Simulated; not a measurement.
# C (Diamond) (111): surface energy and levels, part 3 of 4

The task, for C (Diamond): cut the (111) surface, relax it and get its surface energy and levels.

The steps go on from the part before.

### 9 Single point on the unrelaxed (111) slab

input.yaml reads:

```yaml
crystal:
  lattice:
    - [2.5175006633, 0.0, 0.0]
    - [-1.2587503316, 2.1802195284, 0.0]
    - [0.0, 0.0, 27.8470667753]
  atoms:
    - { symbol: C, position: [0.0, 0.0, 0.2693281867] }
    - { symbol: C, position: [0.6666666667, 0.3333333333, 0.2877819318] }
    - { symbol: C, position: [0.6666666667, 0.3333333333, 0.343143167] }
    - { symbol: C, position: [0.3333333333, 0.6666666667, 0.361596912] }
    - { symbol: C, position: [0.3333333333, 0.6666666667, 0.4169581472] }
    - { symbol: C, position: [0.0, 0.0, 0.4354118923] }
    - { symbol: C, position: [0.0, 0.0, 0.4907731275] }
    - { symbol: C, position: [0.6666666667, 0.3333333333, 0.5092268725] }
    - { symbol: C, position: [0.6666666667, 0.3333333333, 0.5645881077] }
    - { symbol: C, position: [0.3333333333, 0.6666666667, 0.5830418528] }
    - { symbol: C, position: [0.3333333333, 0.6666666667, 0.638403088] }
    - { symbol: C, position: [0.0, 0.0, 0.656856833] }
    - { symbol: C, position: [0.0, 0.0, 0.7122180682] }
    - { symbol: C, position: [0.6666666667, 0.3333333333, 0.7306718133] }
basis:
  ecutwfc: 500
kpoints:
  mp_grid: { grid: [12, 12, 1] }
hamiltonian:
  xc: r2scan
scf:
  occupations: { method: gaussian, width: 0.05 }
output:
  forces: true
  stress: true
  eigenvalues: true
  write_density: true
  write_potential: true
  elf: true
  volumetric_format: npy
efield:
  axis: 3
  dipole_correction: true
```

The run is started by

```
> dft run input.yaml --threads 1 --pin off --max-ram 2560MiB --backend cpu --events-out ev --progress --plain --runs-dir out
```

Output:

```text
Warning: RAYON_NUM_THREADS=1 ignored (pool sized by the plan → 1); use --threads N
Engine: dft, x86_64-unknown-linux-gnu
Pseudopotentials: kind: paw
Pseudopotential: C, paw, valence charge 4, recommended cutoff 500 eV (meta_gga), C.paw
Functional definition: r2SCAN
  parameter k0 = 0.174
  parameter k1 = 0.065
  parameter a1 = 4.9479
  exchange = r2scan_x(k0 = k0, k1 = k1, a1 = a1)
  correlation = r2scan_c
Crystal: 14 atoms, lattice volume = 152.844 Å³
Basis set: ecut = 500 eV, 3875 PW (Γ), exchange–correlation on 80×80×864 points (64 copies of the dense FFT grid, shifted against one another)
Bands: 42, of which v1, the nominal top of the filled ones, is band 28 counted from 1 (27 counted from 0)
Symmetry: 6 space group operations
k-points: 19 of 144 (time reversal used)
Non-local potential: C, projectors of the file, l = 0: 2, l = 1: 2, l = 2: 1
PAW form: soft (Blöchl's): semilocal exchange-correlation on the pseudo side does not see the compensation charge
PAW frozen core: C, regenerated for the run's functional (the file was generated under x = pbe(κ = 0.804, μ = 0.2195149727645171), c = pbe(β = 0.06672455060314922))
PAW one-centre angular grid: C, 302 points (default); XC on 239 of its mesh's 2573 points in the sphere
Initial density: superposition of atomic densities (neutral atoms: chi_scale 0, normalization atom), corrected by the library's trained network
Initial wavefunctions: pseudopotential atomic-orbital guess
Functional: x = r2scan, c = r2scan; τ floored in thin density (d = 2e-4 eV/Å³)
SCF iter   1: F=—  HF=-3516.219857 eV  |F-HF|=—  |Δ(HF+E_count)|=         —  Δρ=1.69e-2  dr2=1.29e0  dr2_τ=2.45e0  ethr=1.77e-3  p=0.000 e·Å  D=1.77e-13 V/Å  ΔV_dip=-0.00 eV  dr2_dipole=3.76e-4  V_vac-E_F(+/−)=6.45/6.44 eV  ⟨swp⟩=10.7  Hψ=5486  notcnv=0  defer=92
efield: sawtooth ramp at fractional position 0.9500 (placed from the atoms, in the widest stretch of the axis that holds none; the zero of the levels goes with the place), width 0.1000; the density the first Hamiltonian is built on has a dipole p = 0.000 e·Å; the dipole correction subtracts the counter field D = 1.77e-13 V/Å, which shifts the + side's vacuum level by -0.00 eV against the − side's; the planar-averaged density in the ramp window peaks in size at 1.0e-4 e/Å³
preconditioner: auto → LDOS  [metal: Δε(μ)=0.058 eV  Ē_g=17.204 eV  σ=0.050 eV  W_gap=0.45  n_scr=20 (ndim 8)  ℏωp=22.5 eV  f_vac=0.428  D(μ)=6.51/eV (n_scr^D=24)  β→1.0]
SCF iter   2: F=—  HF=-3516.501948 eV  |F-HF|=—  |Δ(HF+E_count)|=   2.82e-1  Δρ=1.05e-2  dr2=5.31e-1  dr2_τ=3.19e-3  ethr=1.77e-3  p=-0.000 e·Å  D=-1.72e-4 V/Å  ΔV_dip=0.00 eV  dr2_dipole=7.43e-4  V_vac-E_F(+/−)=6.11/6.11 eV  ⟨swp⟩=2.4  Hψ=1076  notcnv=0  defer=150
SCF iter   3: F=—  HF=-3516.469750 eV  |F-HF|=—  |Δ(HF+E_count)|=   3.22e-2  Δρ=7.56e-3  dr2=2.94e-1  dr2_τ=1.89e-3  ethr=9.49e-4  p=-0.000 e·Å  D=-1.74e-4 V/Å  ΔV_dip=0.00 eV  dr2_dipole=1.80e-7  V_vac-E_F(+/−)=5.73/5.73 eV  ⟨swp⟩=2.7  Hψ=939  notcnv=0  defer=150
SCF iter   4: F=—  HF=-3516.454366 eV  |F-HF|=—  |Δ(HF+E_count)|=   1.54e-2  Δρ=4.09e-3  dr2=8.80e-2  dr2_τ=1.29e-3  ethr=5.25e-4  p=-0.000 e·Å  D=-1.57e-4 V/Å  ΔV_dip=0.00 eV  dr2_dipole=1.81e-4  V_vac-E_F(+/−)=5.38/5.38 eV  ⟨swp⟩=3.1  Hψ=1057  notcnv=0  defer=150
SCF iter   5: F=—  HF=-3516.443752 eV  |F-HF|=—  |Δ(HF+E_count)|=   1.06e-2  Δρ=2.00e-3  dr2=3.14e-2  dr2_τ=1.49e-4  ethr=1.57e-4  p=-0.000 e·Å  D=-1.06e-4 V/Å  ΔV_dip=0.00 eV  dr2_dipole=7.32e-4  V_vac-E_F(+/−)=5.29/5.29 eV  ⟨swp⟩=3.3  Hψ=1302  notcnv=0  defer=139
SCF iter   6: F=—  HF=-3516.439956 eV  |F-HF|=—  |Δ(HF+E_count)|=   3.80e-3  Δρ=1.13e-3  dr2=8.66e-3  dr2_τ=1.44e-4  ethr=5.60e-5  p=0.000 e·Å  D=6.97e-6 V/Å  ΔV_dip=-0.00 eV  dr2_dipole=3.94e-4  V_vac-E_F(+/−)=5.38/5.38 eV  ⟨swp⟩=3.1  Hψ=1065  notcnv=0  defer=139
SCF iter   7: F=—  HF=-3516.440237 eV  |F-HF|=—  |Δ(HF+E_count)|=   2.81e-4  Δρ=8.36e-4  dr2=1.81e-3  dr2_τ=1.20e-4  ethr=1.55e-5  p=0.000 e·Å  D=9.86e-5 V/Å  ΔV_dip=-0.00 eV  dr2_dipole=4.98e-6  V_vac-E_F(+/−)=5.54/5.54 eV  ⟨swp⟩=2.9  Hψ=1209  notcnv=0  defer=140
SCF iter   8: F=—  HF=-3516.440266 eV  |F-HF|=—  |Δ(HF+E_count)|=   2.91e-5  Δρ=2.44e-4  dr2=2.05e-4  dr2_τ=5.19e-6  ethr=3.23e-6  p=0.000 e·Å  D=1.21e-4 V/Å  ΔV_dip=-0.00 eV  dr2_dipole=7.81e-5  V_vac-E_F(+/−)=5.64/5.64 eV  ⟨swp⟩=2.6  Hψ=1234  notcnv=0  defer=144
SCF iter   9: F=—  HF=-3516.440347 eV  |F-HF|=—  |Δ(HF+E_count)|=   8.07e-5  Δρ=1.39e-4  dr2=6.02e-5  dr2_τ=1.36e-6  ethr=3.67e-7  p=0.000 e·Å  D=9.55e-5 V/Å  ΔV_dip=-0.00 eV  dr2_dipole=2.45e-5  V_vac-E_F(+/−)=5.66/5.66 eV  ⟨swp⟩=2.4  Hψ=1163  notcnv=0  defer=141
SCF iter  10: F=—  HF=-3516.440509 eV  |F-HF|=—  |Δ(HF+E_count)|=   1.62e-4  Δρ=1.17e-4  dr2=3.74e-5  dr2_τ=1.84e-6  ethr=1.07e-7  p=0.000 e·Å  D=6.10e-5 V/Å  ΔV_dip=-0.00 eV  dr2_dipole=1.15e-5  V_vac-E_F(+/−)=5.68/5.68 eV  ⟨swp⟩=2.3  Hψ=1299  notcnv=0  defer=141
SCF iter  11: F=—  HF=-3516.440503 eV  |F-HF|=—  |Δ(HF+E_count)|=   5.76e-6  Δρ=2.88e-5  dr2=1.91e-6  dr2_τ=8.49e-8  ethr=6.69e-8  p=0.000 e·Å  D=4.27e-5 V/Å  ΔV_dip=-0.00 eV  dr2_dipole=6.54e-7  V_vac-E_F(+/−)=5.68/5.68 eV  ⟨swp⟩=2.0  Hψ=1096  notcnv=0  defer=141
SCF iter  12: F=—  HF=-3516.440503 eV  |F-HF|=—  |Δ(HF+E_count)|=   3.33e-7  Δρ=1.53e-5  dr2=3.95e-7  dr2_τ=1.34e-8  ethr=3.40e-9  p=0.000 e·Å  D=2.84e-5 V/Å  ΔV_dip=-0.00 eV  dr2_dipole=7.90e-9  V_vac-E_F(+/−)=5.68/5.68 eV  ⟨swp⟩=2.0  Hψ=1162  notcnv=0  defer=141
SCF iter  13: F=—  HF=-3516.440504 eV  |F-HF|=—  |Δ(HF+E_count)|=   3.57e-7  Δρ=8.97e-6  dr2=2.47e-7  dr2_τ=1.81e-9  ethr=7.05e-10  p=0.000 e·Å  D=1.81e-5 V/Å  ΔV_dip=-0.00 eV  dr2_dipole=7.99e-8  V_vac-E_F(+/−)=5.68/5.68 eV  ⟨swp⟩=2.5  Hψ=1160  notcnv=0  defer=141
SCF iter  14: F=-3516.440504 eV  HF=-3516.440504 eV  |F-HF|=8.17e-9  |Δ(HF+E_count)|=   5.38e-8  Δρ=4.06e-6  dr2=3.96e-8  dr2_τ=5.12e-10  ethr=1.79e-10  p=0.000 e·Å  D=5.83e-6 V/Å  ΔV_dip=-0.00 eV  dr2_dipole=1.70e-10  V_vac-E_F(+/−)=5.68/5.68 eV  ⟨swp⟩=26.5  Hψ=9359  notcnv=0
SCF 1 converged in 14 iterations: F = -3516.440504 eV  dr2 = 3.96e-8
WARN: The output density's exchange-correlation potential varies sharply where the density is thin. Do not read a vacuum level from v_tot or v_xc, or from such a field of the output density. On a cell that repeats whose density bears no net charge and no dipole along the vacuum's axis use v_es (v_loc + v_h of the components); under efield.dipole_correction with no amplitude use v_es + v_field, which holds any external_charges[].barrier, or the levels of the report's work_function block, which leave it out; under a non-zero efield.amplitude the vacuum is tilted and has no level; on a cell that repeats and bears such a dipole with no correction it is tilted too, and efield.dipole_correction with no amplitude gives each side of its ramp a level where efield: is served; in a cell that repeats whose density bears a net charge (total_charge, or a fill off its count) it is curved and has none; of a slab under crystal.periodic whose density bears no net charge use v_es, which has a level on each side, short of where the two are joined; of another it falls or rises all the way out and has none; of a slab beside external_charges read slab_vacuum_level instead, which it has where they leave it neutral. The grid or the basis barely resolves most such structure, and the values can differ between equally converged runs; as a rule a tighter scf.convergence.dr2_threshold does not remove it. Where the density itself ripples (under the LDA too) a higher basis.ecutwfc lessens it. The files hold the spikes' plane waves up to the density's cutoff. Files: v_tot_of_output_density and the like, and their columns of v_z.tsv (output.write_potential); v_xc_of_output_density and the like, and their columns of v_comp_z.tsv (output.write_potential_components). Measured: with its Gaussian average of σ = 0.25 Å subtracted twice, the exchange-correlation potential is over 0.1 eV at 3707 of the grid points where the equally averaged density (valence and model cores) is under 1e-3 e/Å³, and 0.545 eV at the most among them, at an averaged density of 4.9e-9 e/Å³. The input density's (outcome.potential() and, of a run that writes arrays, v_tot and v_xc) is over 0.1 eV, so measured, at 580 points of its own thin density, 0.579 eV at the most. See output.write_potential in the manual, Limitations
SCF converged after 14 iterations
Free energy (F): -3516.440504 eV
Harris-Foulkes:  -3516.440504 eV  (|F-HF|=8.17e-9)
Internal energy: -3516.422653 eV  (E = F + TS)
E sigma→0 (E₀):  -3516.431578 eV
Entropy (-TS):   -0.017851 eV (-1.275 meV/atom)
Fermi energy:    4.598744 eV
Dipole field:    D = -0.000014 V/Å  (p = -0.000012 e·Å, saw-weighted, corrected)
Work function:   Φ+ = 5.6831 eV   Φ− = 5.6827 eV
Levels:          The Fermi level and band energies are counted from a zero that moves with the ramp; work functions are not
--- Per-component energies (eV) ---
  E_band       = -311.059924
  E_kinetic    = 1279.075995
  E_local      = -57322.537626  (includes V_loc(G=0)·N_el)
  E_nonlocal   = 368.720609
  E_hartree    = 28163.497805
  E_xc         = -666.887865
  E_vxc        = -922.013403  (∫ρ·V_xc dr)
  E_paw        = -1409.057408  (= ΣΔE_a)
  E_vpaw       = -90.556738  (= ΣTr[D̂ρ^β])
  E_aug_tail   = 0.000057  (compensation charges beyond the density's cutoff)
  E_vtau       = 49.262383  (kinetic-family band-sum trace: ∫τ·v_τ [+ j·A + Jᵃ·Aᵃ] dr)
  E_efield     = 0.000000  (sawtooth field / dipole correction)
  E_vefield    = 0.000000  (∫n·V_field dr)
  E_ewald      = 26071.112612
  E_core_change = -0.346832  (= ΣΔE_core)
  E_smearing   = -0.017851  (= −TS)
  E_closure    = -0.000000  (closes the sum)
  Σ components = -3516.440504   (vs F -3516.440504, Δ=0.00e0)
--- Forces (eV/Å), atoms counted from 1 ---
  atom   1  C      0.00000000     0.00000000     4.43856759
  atom   2  C      0.00000000    -0.00000000    -5.02388452
  atom   3  C     -0.00000000     0.00000000     0.87069485
  atom   4  C      0.00000000    -0.00000000    -0.41293394
  atom   5  C      0.00000000     0.00000000     0.17670540
  atom   6  C      0.00000000    -0.00000000    -0.07605237
  atom   7  C      0.00000000     0.00000000     0.05727927
  atom   8  C      0.00000000    -0.00000000    -0.05728712
  atom   9  C      0.00000000     0.00000000     0.07606913
  atom  10  C      0.00000000    -0.00000000    -0.17672607
  atom  11  C     -0.00000000     0.00000000     0.41298498
  atom  12  C      0.00000000    -0.00000000    -0.87087229
  atom  13  C      0.00000000     0.00000000     5.02409663
  atom  14  C      0.00000000    -0.00000000    -4.43862562
  max |Σ_I F_I| component: 1.59e-5 eV/Å
--- Stress (GPa, compression-positive) ---
       -0.289003      -0.000000       0.000000
       -0.000000      -0.289003       0.000000
       -0.000000       0.000000      -2.767197
  P = ⅓ Tr σ = -1.1151 GPa (-11.151 kbar)
--- Band table (eV; the first three rows and the last of 19) ---
  k-point 0: bands = ["-19.3311", "-18.7161", "-17.8783", "-16.8420", "-15.6121", "-14.1961", "-13.3969", "-9.7313", "-7.7359", "-5.5351", "-3.1886", "-0.7710", "0.3662", "0.3662", "0.8060", "0.8060", "1.3768", "1.3768", "1.5592", "2.0376", "2.0376", "2.7170", "2.7170", "3.7616", "3.7616", "3.8283", "3.8283", "4.5726", "4.9005", "9.4971", "9.4971", "9.8643", "10.2254", "10.4083", "10.4083", "10.6063", "11.0149", "11.3038", "11.3038", "11.5604", "11.8823", "11.9169"]
  k-point 1: bands = ["-19.1523", "-18.5381", "-17.7016", "-16.6671", "-15.4398", "-14.0269", "-13.2340", "-9.5765", "-7.5932", "-5.4110", "-3.0957", "-0.7426", "-0.5496", "-0.0742", "-0.0442", "0.4259", "0.5205", "1.0340", "1.1675", "1.5274", "1.7315", "1.9189", "2.4413", "2.9039", "3.0009", "3.4694", "3.5392", "4.6944", "4.9098", "9.3768", "9.8701", "10.3137", "10.3533", "10.4841", "10.7876", "10.8372", "11.2183", "11.4411", "11.6820", "11.7148", "11.9610", "12.1195"]
  k-point 2: bands = ["-18.6179", "-18.0062", "-17.1736", "-16.1450", "-14.9259", "-13.5229", "-12.7478", "-9.1294", "-7.1889", "-5.0788", "-2.9588", "-2.6032", "-2.1246", "-1.5508", "-0.9376", "-0.8123", "-0.5430", "-0.4295", "0.0102", "0.2291", "0.9407", "0.9811", "1.1879", "1.5244", "1.7415", "2.7498", "2.8279", "4.7027", "4.7776", "8.8838", "9.9179", "10.7106", "10.7809", "11.0844", "11.2319", "11.4669", "11.6228", "11.7650", "11.9486", "12.2884", "12.7274", "12.8361"]
  k-point 18: bands = ["-11.7642", "-11.7641", "-11.6508", "-11.5788", "-10.9806", "-10.9804", "-8.9475", "-8.9474", "-8.8409", "-8.4179", "-8.0727", "-8.0726", "-7.5398", "-7.5397", "-6.0384", "-5.8316", "-5.8316", "-5.0277", "-5.0276", "-4.5062", "-4.1542", "-2.4198", "-2.4197", "-2.2378", "-1.7467", "-1.4507", "-1.4506", "4.5273", "4.5273", "10.5786", "10.6916", "10.6916", "12.2762", "12.4350", "12.4351", "13.3653", "14.8078", "14.8078", "15.4986", "16.3773", "16.3773", "16.6551"]
```

Wall time 51 s (1 thread of Intel Xeon at 2.70GHz, shared host); peak memory 0.73 GiB.

This gives work function 5.68 eV.

Density in a lattice plane of the grid's cell (edges 2.52 and 27.85 Å, at 0.000 of the third edge), which holds C.

Values in e/Å³, 12 rows by 6 columns:
```
0.00 0.00 0.00 0.00 0.00 0.00
0.00 0.00 0.00 0.00 0.00 0.00
0.21 0.23 0.31 0.35 0.31 0.23
1.78 1.33 0.56 0.33 0.56 1.33
0.13 0.27 0.81 1.32 0.81 0.27
1.67 1.60 0.98 0.75 0.98 1.60
1.16 1.07 0.81 0.72 0.81 1.07
0.11 0.20 0.55 0.85 0.55 0.20
1.25 0.82 0.31 0.17 0.31 0.82
0.00 0.00 0.00 0.00 0.00 0.00
0.00 0.00 0.00 0.00 0.00 0.00
0.00 0.00 0.00 0.00 0.00 0.00
```
Columns run along the first of these edges and rows up along the second, over one cell in 6 and 12 even steps from the bottom left corner. Atoms in the plane (fractional): C at (1.00, 0.27), C at (1.00, 0.44), C at (1.00, 0.49), C at (1.00, 0.66), C at (1.00, 0.71).

ELF in the same plane.

Ten even steps from ' ' (0.00) to '@' (0.94):
```
            
            
            
            
::--++**++--
==**++::++**
  **%%**%%**
    --++--  
    ==**==  
..##%%**%%##
****==..==**
::::--==--::
  ::%%@@%%::
====++==++==
%%%%++..++%%
++::      ::
            
            
            
            
```
Columns run along the first of these edges and rows up along the second, over one cell in 6 and 20 even steps from the bottom left corner. Atoms in the plane (fractional): C at (1.00, 0.27), C at (1.00, 0.44), C at (1.00, 0.49), C at (1.00, 0.66), C at (1.00, 0.71).

Both are smooth fields of the valence electrons: close to the nuclei they are not physical.

The highest ELF values outside the cores: 0.95 on the C–C line, 0.7 Å from C; 0.90 beside C, off the lines to its neighbours, 0.9 Å from C.

[end of part 3 of 4]
